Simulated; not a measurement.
**Si: a line through a two-coordinate scan**

One line of a two-coordinate grid on Si (Fd-3m, No. 227; 4 atoms in the cell): amplitude of mode 4 (145 cm⁻¹) is varied, at amplitude of mode 9 (447 cm⁻¹) = −0.030 Å.

Computed with an electronic-structure code (DFT PBE, scalar-relativistic, plane waves, PAW, unless a step's input says otherwise).

2 further runs of the same task are left out: 2 set aside as unsound or not needed.

## 1. The structure to begin with

Symmetry: Fd-3m, No. 227, cubic system. The conventional cell has a = 5.470 Å, b = 5.470 Å, c = 5.470 Å, α = 90.00°, β = 90.00°, γ = 90.00°. Si (site symmetry -43m) has 4 Si at 2.37 Å as nearest neighbours.

As a file:

```cif
data_structure
_symmetry_space_group_name_H-M 'Fd-3m:1'
_symmetry_Int_Tables_number 227
_cell_length_a 5.4695
_cell_length_b 5.4695
_cell_length_c 5.4695
_cell_angle_alpha 90.000
_cell_angle_beta 90.000
_cell_angle_gamma 90.000
_cell_volume 163.62
loop_
_atom_site_label
_atom_site_type_symbol
_atom_site_symmetry_multiplicity
_atom_site_Wyckoff_symbol
_atom_site_fract_x
_atom_site_fract_y
_atom_site_fract_z
_atom_site_occupancy
Si1 Si 8 a 0.50000 0.00000 0.50000 1
```

It is the result of an earlier relaxation at this level (volume 20.45 Å³/atom; gap on the mesh: 0.62 eV).

## 2. The scan

The energy is mapped over two normal modes frozen in (zone-centre modes of the cell shown, which folds in the wave vector (0, 1/2, 1/2) of the primitive cell).

- amplitude of mode 4 (145 cm⁻¹), largest displacement: 9 values from −0.117 to 0.117 Å
- amplitude of mode 9 (447 cm⁻¹), largest displacement: 9 values from −0.060 to 0.060 Å

Nothing else is relaxed (the cell and all other modes fixed). Energies count from the relaxed high-symmetry cell. Points are written as (first, second).

The modes come from a phonon run on the reference cell, made beforehand.

Displacement patterns for an amplitude of 1 (Å):

| atom | x1 | y1 | z1 | x2 | y2 | z2 |
| --- | --- | --- | --- | --- | --- | --- |
| Si1 | 0.000 | -0.497 | 0.868 | 0.000 | 0.999 | -0.050 |
| Si2 | 0.000 | 0.497 | -0.868 | 0.000 | -0.999 | 0.050 |
| Si3 | 0.000 | 0.868 | -0.497 | 0.000 | 0.050 | -0.999 |
| Si4 | 0.000 | -0.868 | 0.497 | 0.000 | -0.050 | 0.999 |

## 3. Point (−0.117 Å, −0.030 Å)

input.yaml reads:

```yaml
crystal:
  lattice:
    - [0.0, -2.7347607592, -2.7347607592]
    - [0.0, 2.7347607592, -2.7347607592]
    - [5.4695215184, 0.0, 0.0]
  atoms:
    - { symbol: Si, position: [0.5131312051, 0.5234414904, 0.0] }
    - { symbol: Si, position: [-0.0131312051, -0.0234414904, 0.5] }
    - { symbol: Si, position: [1.0027250093, 0.4650525257, 0.25] }
    - { symbol: Si, position: [0.4972749907, 0.0349474743, 0.75] }
basis:
  ecutwfc: 420
kpoints:
  mp_grid: { grid: [8, 8, 6] }
hamiltonian:
  xc: pbe
  pseudopotentials: { kind: paw, paw: { folder: soft_1 } }
scf:
  occupations: { method: gaussian, width: 0.05 }
output:
  forces: true
  stress: true
  eigenvalues: true
```

Command:

```console
> dft run input.yaml --threads 1 --pin off --max-ram 2048MiB --backend cpu --events-out ev --progress --plain --runs-dir out
```

Log (excerpt; [...] marks lines left out):

```text
Warning: RAYON_NUM_THREADS=1 ignored (pool sized by the plan → 1); use --threads N
[...]
Pseudopotentials: kind: paw
Pseudopotential: Si, paw, valence charge 4, recommended cutoff 420 eV (normal), <dir>
Functional definition: PBE
[...]
Crystal: 4 atoms, lattice volume = 81.812 Å³
Basis set: ecut = 420 eV, 1611 PW (Γ), exchange–correlation on 54×54×80 points (8 copies of the dense FFT grid, shifted against one another)
Bands: 12, of which v1, the nominal top of the filled ones, is band 8 counted from 1 (7 counted from 0)
Symmetry: 2 space group operations
Space group: P21 (ITA 4), of the structure as read, at distance tolerance 4.3e-5 Å
k-points: 136 of 384 (time reversal used)
[...]
SCF iter   1: F=—  HF=-2543.480287 eV  |F-HF|=—  |Δ(HF+E_count)|=         —  Δρ=4.48e-2  dr2=1.50e0  ethr=3.10e-3  ⟨swp⟩=7.2  Hψ=13060  notcnv=0
[...]
SCF iter   7: F=-2543.146795 eV  HF=-2543.146795 eV  |F-HF|=3.04e-8  |Δ(HF+E_count)|=   2.99e-7  Δρ=9.02e-6  dr2=7.44e-8  ethr=6.25e-10  ⟨swp⟩=4.5  Hψ=9132  notcnv=0
[...]
SCF converged after 7 iterations
Free energy (F): -2543.146795 eV
[...]
E sigma→0 (E₀):  -2543.146795 eV
Fermi energy:    6.323973 eV
[...]
--- Forces (eV/Å), atoms counted from 1 ---
  atom   1  Si     0.10682763     0.46077698     0.18718613
  atom   2  Si     0.10682763    -0.46077698    -0.18718613
  atom   3  Si    -0.10682380     0.27190450    -0.73998118
  atom   4  Si    -0.10682380    -0.27190450     0.73998118
[...]
--- Stress (GPa, compression-positive) ---
       -0.261132       0.000000       0.000000
        0.000000      -0.127686      -0.196240
        0.000000      -0.196239      -0.512320
  P = ⅓ Tr σ = -0.3004 GPa (-3.004 kbar)
--- Band table (eV; the first three rows and the last of 136) ---
  k-point 0: bands = ["-5.8140", "-1.7650", "-1.7173", "3.2079", "3.2447", "5.7780", "6.0336", "6.0516", "6.7466", "6.9369", "8.5560", "8.5684"]
[...]
```

Run time: 27 s. Hardware: 1 thread of Arm Neoverse N1, shared host; peak memory 0.41 GiB.

Energy on the map's scale: 98 meV.

## 4. Point (−0.088 Å, −0.030 Å)

input.yaml reads:

```yaml
crystal:
  lattice:
    - [0.0, -2.7347607592, -2.7347607592]
    - [0.0, 2.7347607592, -2.7347607592]
    - [5.4695215184, 0.0, 0.0]
  atoms:
    - { symbol: Si, position: [0.5111525664, 0.5161553461, 0.0] }
    - { symbol: Si, position: [-0.0111525664, -0.0161553461, 0.5] }
    - { symbol: Si, position: [1.0007463706, 0.47233867, 0.25] }
    - { symbol: Si, position: [0.4992536294, 0.02766133, 0.75] }
basis:
  ecutwfc: 420
kpoints:
  mp_grid: { grid: [8, 8, 6] }
hamiltonian:
  xc: pbe
  pseudopotentials: { kind: paw, paw: { folder: soft_1 } }
scf:
  occupations: { method: gaussian, width: 0.05 }
output:
  forces: true
  stress: true
  eigenvalues: true
```

Command:

```console
> dft run input.yaml --threads 1 --pin off --max-ram 2048MiB --backend cpu --events-out ev --progress --plain --runs-dir out
```

Log (excerpt; [...] marks lines left out):

```text
Warning: RAYON_NUM_THREADS=1 ignored (pool sized by the plan → 1); use --threads N
[...]
[... 3 set-up lines as earlier in the session ...]
[...]
Crystal: 4 atoms, lattice volume = 81.812 Å³
Basis set: ecut = 420 eV, 1611 PW (Γ), exchange–correlation on 54×54×80 points (8 copies of the dense FFT grid, shifted against one another)
Bands: 12, of which v1, the nominal top of the filled ones, is band 8 counted from 1 (7 counted from 0)
[... 2 set-up lines as earlier in the session ...]
k-points: 136 of 384 (time reversal used)
[...]
SCF iter   1: F=—  HF=-2543.509178 eV  |F-HF|=—  |Δ(HF+E_count)|=         —  Δρ=4.49e-2  dr2=1.50e0  ethr=3.10e-3  ⟨swp⟩=7.3  Hψ=13063  notcnv=0
[...]
SCF iter   7: F=-2543.173918 eV  HF=-2543.173918 eV  |F-HF|=2.20e-8  |Δ(HF+E_count)|=   2.29e-7  Δρ=7.57e-6  dr2=5.69e-8  ethr=6.25e-10  ⟨swp⟩=4.2  Hψ=9061  notcnv=0
[...]
SCF converged after 7 iterations
Free energy (F): -2543.173918 eV
[...]
E sigma→0 (E₀):  -2543.173918 eV
Fermi energy:    6.321486 eV
[...]
--- Forces (eV/Å), atoms counted from 1 ---
  atom   1  Si     0.06366195     0.50744757     0.13149155
  atom   2  Si     0.06366195    -0.50744757    -0.13149155
  atom   3  Si    -0.06365968     0.20637552    -0.70846637
  atom   4  Si    -0.06365968    -0.20637552     0.70846637
[...]
--- Stress (GPa, compression-positive) ---
       -0.049354       0.000000       0.000000
        0.000000       0.038614      -0.122984
        0.000000      -0.122983      -0.261475
  P = ⅓ Tr σ = -0.0907 GPa (-0.907 kbar)
--- Band table (eV; the first three rows and the last of 136) ---
  k-point 0: bands = ["-5.8191", "-1.7632", "-1.7352", "3.2028", "3.2252", "5.8640", "6.0181", "6.0304", "6.7400", "6.8585", "8.5566", "8.5575"]
[...]
```

It took 29 s on 1 thread of Arm Neoverse N1, shared host; peak memory 0.41 GiB.

Energy on the map's scale: 71 meV.

## 5. Changed: symmetry.detect false, accuracy medium

Changes to input.yaml since step 4:

```diff
@@ -10,2 +10,3 @@
     - { symbol: Si, position: [0.4992536294, 0.02766133, 0.75] }
+  symmetry: { detect: false }
 basis:
@@ -21,3 +22,4 @@
   forces: true
+  eigenvalues: true
   stress: true
-  eigenvalues: true
+accuracy: medium
```

Command:

```console
> dft run input.yaml --threads 1 --pin off --max-ram 2048MiB --backend cpu --events-out ev --progress --plain --runs-dir out
```

Log (excerpt; [...] marks lines left out):

```text
Warning: RAYON_NUM_THREADS=1 ignored (pool sized by the plan → 1); use --threads N
[...]
[... 3 set-up lines as earlier in the session ...]
[...]
Crystal: 4 atoms, lattice volume = 81.812 Å³
Basis set: ecut = 420 eV, 1611 PW (Γ), exchange–correlation on 54×54×80 points (8 copies of the dense FFT grid, shifted against one another)
Bands: 12, of which v1, the nominal top of the filled ones, is band 8 counted from 1 (7 counted from 0)
Symmetry: 1 space group operations
k-points: 196 of 384 (time reversal used)
[...]
SCF iter   1: F=—  HF=-2543.509102 eV  |F-HF|=—  |Δ(HF+E_count)|=         —  Δρ=4.49e-2  dr2=1.50e0  ethr=3.10e-3  ⟨swp⟩=7.3  Hψ=18858  notcnv=0
[...]
SCF iter   7: F=-2543.173918 eV  HF=-2543.173918 eV  |F-HF|=3.83e-8  |Δ(HF+E_count)|=   2.34e-7  Δρ=7.96e-6  dr2=7.60e-8  ethr=6.25e-10  ⟨swp⟩=4.4  Hψ=13198  notcnv=0
[...]
SCF converged after 7 iterations
Free energy (F): -2543.173918 eV
[...]
E sigma→0 (E₀):  -2543.173918 eV
Fermi energy:    6.321485 eV
[...]
--- Forces (eV/Å), atoms counted from 1 ---
  atom   1  Si     0.06367930     0.50743984     0.13149422
  atom   2  Si     0.06364491    -0.50745637    -0.13148807
  atom   3  Si    -0.06369188     0.20638464    -0.70846946
  atom   4  Si    -0.06362750    -0.20636719     0.70846377
[...]
--- Stress (GPa, compression-positive) ---
       -0.049357       0.000008       0.000029
        0.000008       0.038610      -0.122986
        0.000029      -0.122985      -0.261479
  P = ⅓ Tr σ = -0.0907 GPa (-0.907 kbar)
--- Band table (eV; the first three rows and the last of 196) ---
  k-point 0: bands = ["-5.8191", "-1.7632", "-1.7352", "3.2028", "3.2252", "5.8640", "6.0181", "6.0303", "6.7400", "6.8585", "8.5566", "8.5575"]
[...]
```

Wall time 40 s (1 thread of Arm Neoverse N1, shared host); peak memory 0.47 GiB.

| run | ending | energy change | pressure (GPa) | gap (eV) | force (eV/Å) | cycles | time |
| --- | --- | --- | --- | --- | --- | --- | --- |
| step 4 | converged | 0 | -0.1 | 0.59 | 0.74 | 7 | 29 s |
| variant | converged | 0.0 meV/atom | -0.1 | 0.59 | 0.74 | 7 | 40 s |

The changed input (use of symmetry and accuracy level) leaves the energy the same to the digits printed.

## 6. The run at (−0.059 Å, −0.030 Å)

input.yaml reads:

```yaml
crystal:
  lattice:
    - [0.0, -2.7347607592, -2.7347607592]
    - [0.0, 2.7347607592, -2.7347607592]
    - [5.4695215184, 0.0, 0.0]
  atoms:
    - { symbol: Si, position: [0.5091671515, 0.5088442492, 0.0] }
    - { symbol: Si, position: [-0.0091671515, -0.0088442492, 0.5] }
    - { symbol: Si, position: [0.9987609557, 0.4796497669, 0.25] }
    - { symbol: Si, position: [0.5012390443, 0.0203502331, 0.75] }
basis:
  ecutwfc: 420
kpoints:
  mp_grid: { grid: [8, 8, 6] }
hamiltonian:
  xc: pbe
  pseudopotentials: { kind: paw, paw: { folder: soft_1 } }
scf:
  occupations: { method: gaussian, width: 0.05 }
output:
  forces: true
  stress: true
  eigenvalues: true
```

Command:

```console
> dft run input.yaml --threads 1 --pin off --max-ram 2048MiB --backend cpu --events-out ev --progress --plain --runs-dir out
```

Log (excerpt; [...] marks lines left out):

```text
Warning: RAYON_NUM_THREADS=1 ignored (pool sized by the plan → 1); use --threads N
[...]
[... 3 set-up lines as earlier in the session ...]
[...]
Crystal: 4 atoms, lattice volume = 81.812 Å³
Basis set: ecut = 420 eV, 1611 PW (Γ), exchange–correlation on 54×54×80 points (8 copies of the dense FFT grid, shifted against one another)
Bands: 12, of which v1, the nominal top of the filled ones, is band 8 counted from 1 (7 counted from 0)
[... 2 set-up lines as earlier in the session ...]
k-points: 136 of 384 (time reversal used)
[...]
SCF iter   1: F=—  HF=-2543.529474 eV  |F-HF|=—  |Δ(HF+E_count)|=         —  Δρ=4.51e-2  dr2=1.51e0  ethr=3.10e-3  ⟨swp⟩=7.3  Hψ=13059  notcnv=0
[...]
SCF iter   7: F=-2543.192912 eV  HF=-2543.192912 eV  |F-HF|=1.57e-8  |Δ(HF+E_count)|=   1.75e-7  Δρ=6.12e-6  dr2=4.13e-8  ethr=6.25e-10  ⟨swp⟩=7.0  Hψ=9274  notcnv=0
[...]
SCF converged after 7 iterations
Free energy (F): -2543.192912 eV
[...]
E sigma→0 (E₀):  -2543.192912 eV
Fermi energy:    6.316747 eV
[...]
--- Forces (eV/Å), atoms counted from 1 ---
  atom   1  Si     0.03151416     0.54889904     0.07680397
  atom   2  Si     0.03151416    -0.54889904    -0.07680397
  atom   3  Si    -0.03151377     0.14460264    -0.67821651
  atom   4  Si    -0.03151377    -0.14460264     0.67821651
[...]
--- Stress (GPa, compression-positive) ---
        0.110263       0.000000       0.000000
        0.000000       0.144267      -0.064520
        0.000000      -0.064519      -0.061244
  P = ⅓ Tr σ = 0.0644 GPa (0.644 kbar)
--- Band table (eV; the first three rows and the last of 136) ---
  k-point 0: bands = ["-5.8227", "-1.7618", "-1.7480", "3.1991", "3.2113", "5.9356", "6.0071", "6.0147", "6.7355", "6.7924", "8.5493", "8.5575"]
[...]
```

Wall time 28 s (1 thread of Arm Neoverse N1, shared host); peak memory 0.41 GiB.

On the map this point reads 52 meV.

[end of part 1 of 2]
